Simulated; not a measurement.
# MnIr: biaxial against axial strain, part 2 of 2

This session takes MnIr and sets out to map the energy over biaxial and axial strain.

DFT PBEsol, scalar-relativistic, plane waves, PAW.

### Step 9. Point p = 0.050, q = -0.050

input.yaml

```yaml
crystal:
  lattice:
    - [1.3908265454, 0.8029940804, 4.0278683485]
    - [-1.3908265454, 0.8029940804, 4.0278683485]
    - [0.0, -1.6059881608, 4.0278683485]
  atoms:
    - { symbol: Mn, position: [0.5, 0.5, 0.5], spin: 1.25 }
    - { symbol: Ir, position: [0.0, 0.0, 0.0], spin: -0.16 }
basis:
  ecutwfc: 420
kpoints:
  mp_grid: { grid: [24, 24, 24] }
hamiltonian:
  xc: pbesol
scf:
  occupations: { method: gaussian, width: 0.15 }
output:
  forces: true
  stress: true
  eigenvalues: true
  populations: true
magnetization:
  spin_polarized: true
```

On the command line:

```
$ dft run input.yaml --threads 1 --pin off --max-ram 2560MiB --backend cpu --events-out ev --progress --plain --runs-dir out
```

The program printed:

```text
Warning: RAYON_NUM_THREADS=1 ignored (pool sized by the plan → 1); use --threads N
basis.fft_grid_basis auto: the FFT boxes are laid along the combinations [[1, 0, -1], [0, 1, -1], [0, 0, 1]] of the cell's own vectors, 2.782, 2.782 and 4.336 Å long. The dense box has 20×20×30 points. Along the cell's own vectors, as sized, it would have 30×30×30, 2.25 times as many. Of the 12 symmetry operations that the crystal satisfies within crystal.symmetry.tolerance (time reversal apart; of a slab, those that keep its plane) the dense box along the cell's own vectors carries 12, and the one as laid loses 8 of those. basis.fft_grid_basis: typed keeps the cell's own vectors: state it where this run's energies or levels are differenced outside the engine with another run's, or held beside a run that keeps those vectors.
Engine: dft, x86_64-unknown-linux-gnu
Pseudopotentials: kind: paw
Pseudopotential: Mn, paw, valence charge 15, recommended cutoff 420 eV (normal), Mn.paw
Pseudopotential: Ir, paw, valence charge 17, recommended cutoff 420 eV (normal), Ir.paw
Functional definition: PBEsol
  exchange = pbesol_x
  correlation = pbesol_c
Crystal: 2 atoms, lattice volume = 26.991 Å³
Basis set: ecut = 420 eV, 541 PW (Γ), FFT grids on a1−a3, a2−a3, a3, exchange–correlation on 40×40×60 points (8 copies of the dense FFT grid, shifted against one another)
Bands: 21, of which v1, the nominal top of the filled ones, is band 16 counted from 1 (15 counted from 0)
Symmetry: 12 space group operations
Space group: R-3m (ITA 166), of the structure as read, at distance tolerance 3.0e-5 Å
Magnetic group: BNS 166.97 (UNI 1327), of the structure as read, at distance tolerance 3.0e-5 Å
k-points: 1313 of 13824
Non-local potential: Mn, projectors of the file, l = 0: 3, l = 1: 2, l = 2: 3, l = 3: 1
Non-local potential: Ir, projectors of the file, l = 0: 3, l = 1: 2, l = 2: 2, l = 3: 1
PAW form: soft (Blöchl's): semilocal exchange-correlation on the pseudo side does not see the compensation charge
PAW frozen core: Mn, regenerated for the run's functional, and the local potential with it (the file was generated under x = pbe(κ = 0.804, μ = 0.2195149727645171), c = pbe(β = 0.06672455060314922))
PAW frozen core: Ir, regenerated for the run's functional, and the local potential with it (the file was generated under x = pbe(κ = 0.804, μ = 0.2195149727645171), c = pbe(β = 0.06672455060314922))
PAW one-centre angular grid: Mn, 590 points (default); XC on 64 Gauss nodes
PAW one-centre angular grid: Ir, 590 points (default); XC on 64 Gauss nodes
Initial density: superposition of atomic densities (chi_scale 0.1, normalization cell)
Starting moments: Σ|m| = 1.41 μB on 2 of 2 sites
Initial wavefunctions: pseudopotential atomic-orbital guess
Functional: x = pbesol(κ = 0.804, μ = 0.12345679012345678), c = pbesol(β = 0.046)
SCF iter   1: F=—  HF=-15668.203636 eV  |F-HF|=—  |Δ(HF+E_count)|=         —  Δρ=7.32e-2 (↑7.32e-2 ↓3.88e-2)  dr2=2.31e0  dr2_m=1.76e-1  M=0.783 μB ∫|m|=0.857 μB  β_m=0.30  ethr=3.10e-3  ⟨swp⟩=4.2  Hψ=200879  notcnv=0
Mixer restart at iter 1: flushing history
preconditioner: auto → none  [metal: Δε(μ)=0.001 eV  Ē_g=6.795 eV  σ=0.150 eV  W_gap=0.00  n_scr=8 (ndim 8)  ℏωp=28.6 eV  f_vac=0.000  D(μ)=2.72/eV (n_scr^D=28)  sad-step TF]
SCF iter   2: F=—  HF=-15667.161774 eV  |F-HF|=—  |Δ(HF+E_count)|=    1.04e0  Δρ=3.84e-2 (↑2.53e-2 ↓3.84e-2)  dr2=6.08e-1  dr2_m=1.40e-1  M=1.318 μB ∫|m|=1.397 μB  β_m=0.33  ethr=3.10e-3  ⟨swp⟩=2.1  Hψ=98894  notcnv=0  defer=850
SCF iter   3: F=—  HF=-15667.213396 eV  |F-HF|=—  |Δ(HF+E_count)|=   5.16e-2  Δρ=5.41e-2 (↑5.41e-2 ↓4.83e-2)  dr2=2.72e-2  dr2_m=6.34e-1  M=1.818 μB ∫|m|=1.887 μB  β_m=0.24  ethr=1.90e-3  ⟨swp⟩=2.0  Hψ=87158  notcnv=0  defer=850
SCF iter   4: F=—  HF=-15667.622128 eV  |F-HF|=—  |Δ(HF+E_count)|=         —  Δρ=1.22e-1 (↑1.22e-1 ↓8.22e-2)  dr2=5.78e-1  dr2_m=2.55e0  M=2.738 μB ∫|m|=2.785 μB  β_m=0.61  ethr=8.49e-5  ⟨swp⟩=2.4  Hψ=118769  notcnv=0  defer=969
Mixer restart at iter 4: flushing history
SCF iter   5: F=—  HF=-15667.932672 eV  |F-HF|=—  |Δ(HF+E_count)|=   3.11e-1  Δρ=7.33e-2 (↑7.33e-2 ↓1.96e-2)  dr2=2.42e0  dr2_m=2.29e-1  M=1.792 μB ∫|m|=1.859 μB  β_m=0.50  ethr=8.49e-5  ⟨swp⟩=3.5  Hψ=141914  notcnv=0  defer=962
SCF iter   6: F=—  HF=-15667.888536 eV  |F-HF|=—  |Δ(HF+E_count)|=   4.41e-2  Δρ=1.07e-1 (↑1.07e-1 ↓4.11e-2)  dr2=1.51e0  dr2_m=1.30e0  M=2.991 μB ∫|m|=3.040 μB  β_m=0.43  ethr=8.49e-5  ⟨swp⟩=3.2  Hψ=149989  notcnv=0  defer=1034
SCF iter   7: F=—  HF=-15667.734919 eV  |F-HF|=—  |Δ(HF+E_count)|=   1.54e-1  Δρ=5.56e-2 (↑5.56e-2 ↓2.99e-2)  dr2=2.28e-1  dr2_m=4.43e-1  M=2.957 μB ∫|m|=3.006 μB  β_m=0.27  ethr=8.49e-5  ⟨swp⟩=2.0  Hψ=127198  notcnv=0  defer=1401
SCF iter   8: F=—  HF=-15667.687200 eV  |F-HF|=—  |Δ(HF+E_count)|=   4.77e-2  Δρ=2.67e-2 (↑2.67e-2 ↓1.95e-2)  dr2=1.43e-2  dr2_m=1.31e-1  M=2.977 μB ∫|m|=3.026 μB  β_m=0.81  ethr=8.49e-5  ⟨swp⟩=2.1  Hψ=99871  notcnv=0  defer=1420
SCF iter   9: F=—  HF=-15667.671902 eV  |F-HF|=—  |Δ(HF+E_count)|=   1.53e-2  Δρ=3.31e-3 (↑3.31e-3 ↓1.80e-3)  dr2=5.38e-3  dr2_m=3.09e-4  M=3.007 μB ∫|m|=3.060 μB  β_m=0.73  ethr=4.48e-5  ⟨swp⟩=2.3  Hψ=116855  notcnv=0  defer=1431
SCF iter  10: F=—  HF=-15667.673675 eV  |F-HF|=—  |Δ(HF+E_count)|=   1.77e-3  Δρ=1.54e-3 (↑3.55e-4 ↓1.54e-3)  dr2=6.34e-4  dr2_m=1.80e-4  M=3.024 μB ∫|m|=3.078 μB  β_m=0.87  ethr=1.68e-5  ⟨swp⟩=2.0  Hψ=77063  notcnv=0  defer=1431
SCF iter  11: F=—  HF=-15667.674259 eV  |F-HF|=—  |Δ(HF+E_count)|=   5.85e-4  Δρ=1.56e-3 (↑1.56e-3 ↓4.24e-4)  dr2=3.25e-4  dr2_m=2.26e-4  M=3.032 μB ∫|m|=3.087 μB  β_m=0.80  ethr=1.98e-6  ⟨swp⟩=1.8  Hψ=69776  notcnv=0  defer=1431
SCF iter  12: F=—  HF=-15667.674231 eV  |F-HF|=—  |Δ(HF+E_count)|=   2.81e-5  Δρ=4.75e-4 (↑4.75e-4 ↓3.47e-4)  dr2=4.50e-6  dr2_m=4.14e-5  M=3.036 μB ∫|m|=3.091 μB  β_m=0.88  ethr=1.01e-6  ⟨swp⟩=2.3  Hψ=78872  notcnv=0  defer=1431
SCF iter  13: F=—  HF=-15667.674226 eV  |F-HF|=—  |Δ(HF+E_count)|=   5.64e-6  Δρ=1.20e-4 (↑1.20e-4 ↓8.72e-5)  dr2=5.27e-7  dr2_m=2.58e-6  M=3.035 μB ∫|m|=3.090 μB  β_m=0.82  ethr=1.41e-8  ⟨swp⟩=2.0  Hψ=91562  notcnv=0  defer=1431
SCF iter  14: F=—  HF=-15667.674225 eV  |F-HF|=—  |Δ(HF+E_count)|=   3.97e-7  Δρ=1.21e-5 (↑9.44e-6 ↓1.21e-5)  dr2=2.27e-8  dr2_m=2.46e-8  M=3.035 μB ∫|m|=3.090 μB  β_m=0.76  ethr=1.65e-9  ⟨swp⟩=2.0  Hψ=80483  notcnv=0  defer=1431
SCF iter  15: F=-15667.674225 eV  HF=-15667.674225 eV  |F-HF|=4.70e-9  |Δ(HF+E_count)|=   3.46e-9  Δρ=2.30e-6 (↑2.30e-6 ↓1.98e-6)  dr2=5.27e-9  dr2_m=9.57e-11  M=3.035 μB ∫|m|=3.090 μB  ethr=7.08e-11  ⟨swp⟩=4.3  Hψ=189760  notcnv=0
SCF 1 converged in 15 iterations: F = -15667.674225 eV  dr2 = 5.27e-9
SCF converged after 15 iterations
Magnetization: 3.0355 μB (17.5177 up, 14.4823 down)
Absolute magnetization: 3.0930 μB (∫|ρ↑−ρ↓|, with the PAW one-centre terms)
Spin contamination: 0.1053 ħ² per cell (⟨S²⟩ above its minimum at these occupations)
Per-site moments (μB) at R_I (Å): [(2.7996772621404467, 1.0625481824903311), (0.124904416297964, 1.0625481824903311)]
Free energy (F): -15667.674225 eV
Harris-Foulkes:  -15667.674225 eV  (|F-HF|=4.70e-9)
Internal energy: -15667.650041 eV  (E = F + TS)
E sigma→0 (E₀):  -15667.662133 eV
Entropy (-TS):   -0.024184 eV (-12.092 meV/atom)
Fermi energy:    21.353410 eV
--- Per-component energies (eV) ---
  E_band       = -295.675717
  E_kinetic    = 926.700679
  E_local      = -2842.384417  (includes V_loc(G=0)·N_el)
  E_nonlocal   = 320.725956
  E_hartree    = 1138.182938
  E_xc         = -379.450004
  E_vxc        = -444.897908  (∫ρ·V_xc dr)
  E_paw        = -10359.360746  (= ΣΔE_a)
  E_vpaw       = -532.183060  (= ΣTr[D̂ρ^β])
  E_aug_tail   = 0.000033  (compensation charges beyond the density's cutoff)
  E_ewald      = -4472.499415
  E_core_change = 0.434935  (= ΣΔE_core)
  E_smearing   = -0.024184  (= −TS)
  E_closure    = 0.000000  (closes the sum)
  Σ components = -15667.674225   (vs F -15667.674225, Δ=0.00e0)
--- Forces (eV/Å), atoms counted from 1 ---
  atom   1  Mn     0.00000000    -0.00000000     0.00000000
  atom   2  Ir     0.00000000     0.00000000     0.00000000
  max |Σ_I F_I| component: 7.57e-29 eV/Å
--- Stress (GPa, compression-positive) ---
       -7.899367       0.000000       0.000000
        0.000000      -7.899367      -0.000000
        0.000000      -0.000000       8.954536
  P = ⅓ Tr σ = -2.2814 GPa (-22.814 kbar)
--- Band table (eV; the first three rows and the last of 2626) ---
  k-point 0 ↑: bands = ["-71.2255", "-59.0503", "-28.3922", "-27.9137", "-27.9137", "-27.7431", "-27.7431", "-27.6438", "11.4173", "14.8973", "17.5045", "17.5045", "18.3027", "18.3027", "19.3935", "20.3262", "20.3262", "22.0821", "22.2402", "22.2402", "30.0745"]
  k-point 1 ↑: bands = ["-71.2250", "-59.0499", "-28.3883", "-27.9200", "-27.9149", "-27.7482", "-27.7447", "-27.6464", "11.4815", "14.9407", "17.4712", "17.5457", "18.2623", "18.3209", "19.4043", "20.2994", "20.3365", "21.4500", "22.2147", "22.9321", "30.0733"]
  k-point 2 ↑: bands = ["-71.2234", "-59.0487", "-28.3768", "-27.9389", "-27.9182", "-27.7626", "-27.7495", "-27.6542", "11.6715", "15.0687", "17.3759", "17.6662", "18.1448", "18.3755", "19.4338", "20.2247", "20.3683", "20.8206", "22.1401", "23.7366", "30.0769"]
  k-point 1312 ↓: bands = ["-71.1464", "-55.9754", "-27.9774", "-27.7662", "-27.7662", "-25.0633", "-24.7245", "-24.7245", "13.0529", "15.9321", "18.0786", "18.2422", "18.2422", "20.4753", "20.4753", "21.1015", "21.7252", "21.7252", "22.6761", "22.6761", "35.9755"]
--- Löwdin populations: 2 sites ---
  site symbol       q [e]    m [muB]
     0     Mn     14.6684     2.9323
     1     Ir     16.9334     0.1268
  spilling = 0.012446 (of n_electrons = 32.000000)
Error: SIGTERM received: cancelled ahead of the end of the searches for a lower state and the checks behind the self-consistent cycle: the result that stood is reported, with what was made of it, and may lie above the state on which the run would have ended. A resume of <dir> goes on from the state saved last, or from a result that was left at `state.next`, and makes the searches and checks that nothing else bars: give the resume the same folder of runs
Name the folder of runs with --runs-dir
```

It took 2 min on 1 thread of AMD EPYC 7R43 (Zen 3), shared host.

The SCF converged, but the job hit its time limit in the analysis after it, so its record is incomplete and it isn't used below.

### Step 10. Results of the scan

Energy above the undisturbed cell in meV/atom; points alike by symmetry are filled in, and a dash was not computed:

| p \ q | -0.050 | -0.025 | 0.000 | 0.025 | 0.050 |
| --- | --- | --- | --- | --- | --- |
| -0.050 | 200.7 | – | 111.2 | – | 155.4 |
| -0.025 | – | – | – | – | – |
| 0.000 | 35.3 | – | 0.0 | – | 79.9 |
| 0.025 | – | – | – | – | – |
| 0.050 | – | – | – | – | – |

Pressure in GPa:

```csv
p \ q,-0.050,-0.025,0.000,0.025,0.050
-0.050,53.0,–,28.8,–,15.8
-0.025,–,–,–,–,–
0.000,8.0,–,-7.8,–,-17.9
0.025,–,–,–,–,–
0.050,–,–,–,–,–
```

### Step 11. Summary of results

This closing draws on all 2 parts.

```
                         quantity                                        value
                    highest point  200.7 meV/atom at (p, q) = (-0.050, -0.050)
lowest point away from the origin             35.3 meV/atom at (0.000, -0.050)
```

**Reading.** The undisturbed cell is the lowest computed point. The runs treat Ir without spin-orbit coupling.
